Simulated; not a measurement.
# SrTiO3: response to strain, part 2 of 2

Aim: deform SrTiO3 (equal xx and yy strain of -1 %) and compute stress, forces and field gradients with LAPW, PAW and all-electron datasets made for the crystal.

DFT PBEsol; a database cell (COD). «Crystal datasets» are all-electron PAW datasets made for this crystal.

## Step 5: Datasets made for this crystal

The input, input.yaml:

```yaml
crystal:
  lattice:
    - [3.86595, 0.0, 0.0]
    - [0.0, 3.86595, 0.0]
    - [0.0, 0.0, 3.905]
  atoms:
    - { symbol: Sr, position: [0.0, 0.0, 0.0] }
    - { symbol: Ti, position: [0.5, 0.5, 0.5] }
    - { symbol: O, position: [0.0, 0.5, 0.5] }
    - { symbol: O, position: [0.5, 0.0, 0.5] }
    - { symbol: O, position: [0.5, 0.5, 0.0] }
kpoints:
  mp_grid: { grid: [7, 7, 7] }
scf:
  occupations: { method: fermi_dirac, width: 0.05 }
hamiltonian:
  xc: pbesol
  pseudopotentials: { kind: all_electron, datasets: crystal }
output:
  forces: true
  stress: true
  eigenvalues: true
  efg: { contact_densities: true }
```

Run with:

```sh
$ dft run input.yaml --threads 2 --pin off --max-ram 8192MiB --backend cpu --events-out ev --progress --plain --runs-dir out
```

Standard output:

```text
hamiltonian.pseudopotentials.datasets: crystal makes datasets for this crystal and solves the spheres of its atoms anew in each pass: cutoff 540.0 eV, the density's 2160.0 eV; for an error of 0.50 meV an atom under PBE, 2.5 meV for the cell; an energy difference from a run of another recipe may be off by several times the error for the cell, under r2SCAN by more, where some 0.1 meV an atom stays at smaller errors; O in spheres of 0.894 Å, 6 of its electrons in bands; Ti in spheres of 1.032 Å, 12 of its electrons in bands; Sr in spheres of 1.376 Å, 10 of its electrons in bands
Sr: output.efg is read without spin–orbit coupling, which moves field gradients at and beside such atoms by some per cent and up to a factor of two; PAW files take it under magnetization.noncollinear and magnetization.spin_orbit
Engine: dft
Pseudopotentials: kind: all_electron
Pseudopotential: Sr, paw, valence charge 10, recommended cutoff 540 eV (normal), Koelling and Harmon's equation, gaussian nucleus
Pseudopotential: Ti, paw, valence charge 12, recommended cutoff 540 eV (normal), Koelling and Harmon's equation, gaussian nucleus
Pseudopotential: O, paw, valence charge 6, recommended cutoff 540 eV (normal), Koelling and Harmon's equation, gaussian nucleus
Functional definition: PBEsol
  exchange = pbesol_x
  correlation = pbesol_c
Crystal: 5 atoms, lattice volume = 58.362 Å³
Basis set: ecut = 540 eV, 1687 PW (Γ), exchange–correlation on 60×60×60 points (8 copies of the dense FFT grid, shifted against one another)
Bands: 25, of which v1, the nominal top of the filled ones, is band 20 counted from 1 (19 counted from 0)
Symmetry: 16 space group operations
Space group: P4/mmm (ITA 123), of the structure as read, at distance tolerance 3.9e-5 Å
k-points: 40 of 343
Non-local potential: Sr, projectors of the file, l = 0: 2, l = 1: 2, l = 2: 2
Non-local potential: Ti, projectors of the file, l = 0: 2, l = 1: 2, l = 2: 2
Non-local potential: O, projectors of the file, l = 0: 1, l = 1: 2
PAW form: soft (Blöchl's): semilocal exchange-correlation on the pseudo side does not see the compensation charge
PAW one-centre angular grid: Sr, 110 points (default); XC on its mesh's 1893 points in the sphere
PAW one-centre angular grid: Ti, 590 points (default); XC on its mesh's 1855 points in the sphere
PAW one-centre angular grid: O, 110 points (default); XC on its mesh's 1907 points in the sphere
Initial density: superposition of atomic densities (neutral atoms: chi_scale 0, normalization atom)
Initial wavefunctions: pseudopotential atomic-orbital guess
Functional: x = pbesol(κ = 0.804, μ = 0.12345679012345678), c = pbesol(β = 0.046)
iter 1 solved again at ethr=5.67e-2 eV; its pass at ethr=1.00e-1 eV (dr2=2.27e1 eV) is discarded
SCF iter   1: F=—  HF=-115814.199371 eV  |F-HF|=—  |Δ(HF+E_count)|=         —  Δρ=1.95e-1  dr2=2.25e1  ethr=5.67e-2  ⟨swp⟩=2.0  Hψ=4950  notcnv=0
preconditioner: auto → Resta (q_TF=auto, 2.562 Å⁻¹)  ε∞=3.4  [insulator: Δε(μ)=5.827 eV  Ē_g=19.349 eV  σ=0.050 eV  W_gap=1.00  n_scr=18 (ndim 8)  ℏωp=30.0 eV  f_vac=0.000  D(μ)=0.00/eV (n_scr^D=0)  ε∞_Penn≈3.4]
SCF iter   2: F=—  HF=-115809.216165 eV  |F-HF|=—  |Δ(HF+E_count)|=    4.98e0  Δρ=8.85e-2  dr2=2.85e0  ethr=5.62e-2  ⟨swp⟩=4.8  Hψ=2722  notcnv=1  defer=3
SCF iter   3: F=—  HF=-115808.767339 eV  |F-HF|=—  |Δ(HF+E_count)|=   4.49e-1  Δρ=2.90e-2  dr2=4.47e-1  ethr=7.13e-3  ⟨swp⟩=3.1  Hψ=2350  notcnv=0  defer=6
SCF iter   4: F=—  HF=-115808.734658 eV  |F-HF|=—  |Δ(HF+E_count)|=   3.27e-2  Δρ=2.40e-2  dr2=3.72e-1  ethr=1.12e-3  ⟨swp⟩=3.5  Hψ=2523  notcnv=0  defer=10
SCF iter   5: F=—  HF=-115808.678341 eV  |F-HF|=—  |Δ(HF+E_count)|=   5.63e-2  Δρ=9.35e-3  dr2=6.08e-2  ethr=9.30e-4  ⟨swp⟩=3.5  Hψ=2501  notcnv=0  defer=9
SCF iter   6: F=—  HF=-115808.670097 eV  |F-HF|=—  |Δ(HF+E_count)|=   8.24e-3  Δρ=4.11e-3  dr2=1.09e-2  ethr=1.52e-4  ⟨swp⟩=5.0  Hψ=2515  notcnv=0  defer=31
SCF iter   7: F=—  HF=-115808.670277 eV  |F-HF|=—  |Δ(HF+E_count)|=   1.80e-4  Δρ=1.91e-3  dr2=2.50e-3  ethr=2.73e-5  ⟨swp⟩=2.6  Hψ=1961  notcnv=0  defer=18
SCF iter   8: F=—  HF=-115808.669925 eV  |F-HF|=—  |Δ(HF+E_count)|=   3.52e-4  Δρ=9.39e-4  dr2=5.75e-4  ethr=6.25e-6  ⟨swp⟩=2.7  Hψ=2240  notcnv=0  defer=10
SCF iter   9: F=—  HF=-115808.669838 eV  |F-HF|=—  |Δ(HF+E_count)|=   8.74e-5  Δρ=4.45e-4  dr2=1.52e-4  ethr=1.44e-6  ⟨swp⟩=2.2  Hψ=1831  notcnv=0  defer=2
SCF iter  10: F=—  HF=-115808.669814 eV  |F-HF|=—  |Δ(HF+E_count)|=   2.40e-5  Δρ=2.00e-4  dr2=3.13e-5  ethr=3.79e-7  ⟨swp⟩=2.4  Hψ=1824  notcnv=0  defer=2
iter 11 solved again at ethr=1.02e-9 eV; its pass at ethr=7.82e-8 eV (dr2=4.08e-7 eV) is discarded
SCF iter  11: F=—  HF=-115808.669871 eV  |F-HF|=—  |Δ(HF+E_count)|=   5.73e-5  Δρ=2.35e-5  dr2=3.65e-7  ethr=1.02e-9  ⟨swp⟩=3.3  Hψ=3959  notcnv=0
eigensolver tolerance schedule: the retry pair's looser diagonalisation over-reported the residual by 0.12 of it (diagonalisation noise at 0.12 of the residual, at the tolerance the schedule requests for it); recorded, not acted on — ethr = c·dr2/N_el stays at c = 1.0e-1
SCF iter  12: F=-115808.669871 eV  HF=-115808.669871 eV  |F-HF|=6.26e-10  |Δ(HF+E_count)|=   4.99e-8  Δρ=4.13e-6  dr2=8.40e-9  ethr=9.14e-10  ⟨swp⟩=2.5  Hψ=1841  notcnv=0
SCF 1 converged in 12 iterations: F = -115808.669870 eV  dr2 = 8.40e-9
  Residual-converged pass: ⟨swp⟩=4.0  Hψ=2500  notcnv=0  max |occ|·‖R‖ = 6.6e-6 eV (tolerance 6.7e-6 eV)  dr2=8.87e-9  dr2_onsite=3.76e-9  max |Δocc| = 4.4e-13
SCF converged after 12 iterations
Free energy (F): -115808.669870 eV
Harris-Foulkes:  -115808.669870 eV  (|F-HF|=6.26e-10)
Internal energy: -115808.669870 eV  (E = F + TS)
E sigma→0 (E₀):  -115808.669870 eV
Past the cutoff: the bands carry plane waves up to 1.75 times it, of which those up to 1.5 times it add -0.000263 eV an atom, each by itself; the spheres take 0.000062 eV an atom off the energy for waves past 1.75 times it
By the cutoff:   a pressure is off by up to 0.005 GPa (1.2 times the spheres' own share and the shells' term, over an atom's volume, and 0.004 GPa: a bound that held against runs at twice the plane waves)
Past the cutoffs: a stress includes 0.0016 GPa for waves and charges beyond them, in addition to the slope of what the spheres take
In the spheres:  the bands' charges fall short by 5.6e-7 e at most (sound up to 1e-3)
Fermi energy:    12.070502 eV
--- Per-component energies (eV) ---
  The terms above E_closure are by the made datasets' own strengths, without shells solved beside the bands.
--- Forces (eV/Å), atoms counted from 1 ---
  atom   1  Sr    -0.00000000    -0.00000000     0.00000000
  atom   2  Ti     0.00000000     0.00000000     0.00000000
  atom   3  O      0.00000000    -0.00000000     0.00000000
  atom   4  O      0.00000000     0.00000000     0.00000000
  atom   5  O      0.00000000     0.00000000     0.00000000
  max |Σ_I F_I| component: 1.04e-28 eV/Å
--- Stress (GPa, compression-positive) ---
        2.640742       0.000000       0.000000
        0.000000       2.640742       0.000000
        0.000000       0.000000       0.101970
  P = ⅓ Tr σ = 1.7945 GPa (17.945 kbar)
--- PAW observables at the nuclei: V_zz in 10²¹ V/m², potentials from the cell's mean, atoms counted from 1 ---
  atom   1  Sr V_zz =    +0.144424   η = 0.0000   by run symmetry: allowed
            electrostatic potential = -5511.035305 V   contact ρ = 400445.311272 e/Å³
  atom   2  Ti V_zz =    +1.031400   η = 0.0000   by run symmetry: allowed
            electrostatic potential = -2527.801809 V   contact ρ = 56693.347712 e/Å³
  atom   3  O  V_zz =    +0.676277   η = 0.5009   by run symmetry: allowed
            electrostatic potential = -625.651350 V   contact ρ = 2144.042525 e/Å³
  atom   4  O  V_zz =    +0.676277   η = 0.5009   by run symmetry: allowed
            electrostatic potential = -625.651350 V   contact ρ = 2144.042525 e/Å³
  atom   5  O  V_zz =    +1.106941   η = 0.0000   by run symmetry: allowed
            electrostatic potential = -625.659655 V   contact ρ = 2143.985462 e/Å³
--- Band table (eV; the first three rows and the last of 40) ---
  k-point 0: bands = ["-44.9062", "-21.3776", "-21.3065", "-21.3065", "-21.2947", "-6.2828", "-5.2854", "-5.2398", "-3.4197", "-3.4043", "-3.4043", "8.2458", "8.3013", "8.3013", "9.8934", "9.9294", "9.9294", "10.7972", "10.8087", "10.8087", "12.9991", "12.9991"]
  k-point 1: bands = ["-44.9059", "-21.4054", "-21.3059", "-21.3059", "-21.2762", "-6.3028", "-5.2777", "-5.2310", "-3.3950", "-3.3950", "-3.2797", "7.9910", "8.2828", "8.2828", "9.6702", "9.6702", "9.7128", "10.1856", "10.6865", "10.6865", "13.0483", "13.4552"]
  k-point 2: bands = ["-44.9052", "-21.4524", "-21.3046", "-21.3046", "-21.2495", "-6.4077", "-5.2604", "-5.0936", "-3.3739", "-3.3739", "-3.0102", "7.3934", "8.2469", "8.2469", "9.1731", "9.1731", "9.2031", "9.3527", "10.5277", "10.5277", "13.1212", "14.2992"]
  k-point 39: bands = ["-44.9012", "-21.3816", "-21.3803", "-21.3597", "-21.3086", "-5.0627", "-4.9130", "-4.9037", "-3.6547", "-3.6410", "-3.5215", "6.5515", "6.9280", "7.0218", "7.2329", "7.3513", "7.3925", "10.9716", "10.9915", "11.0746", "15.6304", "15.6433"]
```

Wall time 14 s (2 threads of Arm Neoverse V1, shared host); peak memory 0.78 GiB.

This run gives: pressure 1.79 GPa; gap on the k mesh 1.92 eV (an odd mesh misses the zone boundary); Vzz Sr1 0.14 (η = 0.00), Ti2 1.03 (η = 0.00), O3 0.68 (η = 0.50), O5 1.11 (η = 0.00) (10²¹ V/m²).

## Step 6: Stress and forces compared

Stress (GPa, compression positive):

```
          method    xx    yy    zz    yz    xz    xy
            LAPW  2.64  2.64  0.10  0.00  0.00  0.00
             PAW  2.66  2.66  0.12  0.00  0.00  0.00
crystal datasets  2.64  2.64  0.10  0.00  0.00  0.00
```

| method | pressure (GPa) | gap on the k mesh (eV) | Vzz Sr1 (10²¹ V/m²) | Vzz Ti2 (10²¹ V/m²) | Vzz O3 (10²¹ V/m²) | SCF cycles, all passes |
| --- | --- | --- | --- | --- | --- | --- |
| LAPW | 1.80 | 1.92 | – | – | – | 12 |
| PAW | 1.81 | 1.93 | 0.14 | 1.04 | 0.74 | 6 |
| crystal datasets | 1.79 | 1.92 | 0.14 | 1.03 | 0.68 | 12 |

## Step 7: What came out

This closing draws on all 2 parts.

| quantity | value |
| --- | --- |
| pressure | LAPW 1.80, PAW 1.81, crystal datasets 1.79 GPa |
| largest shear or deviatoric stress (LAPW) | 1.69 GPa |

The largest part of the stress beyond the pressure is 1.69 GPa in size, in the zz component; the atoms are carried along and not relaxed. No run of the undeformed cell stands beside it, so the pressure holds what the given cell had before the change. PAW: stress within 0.02 GPa of LAPW. Crystal datasets: stress within 0.01 GPa of LAPW.
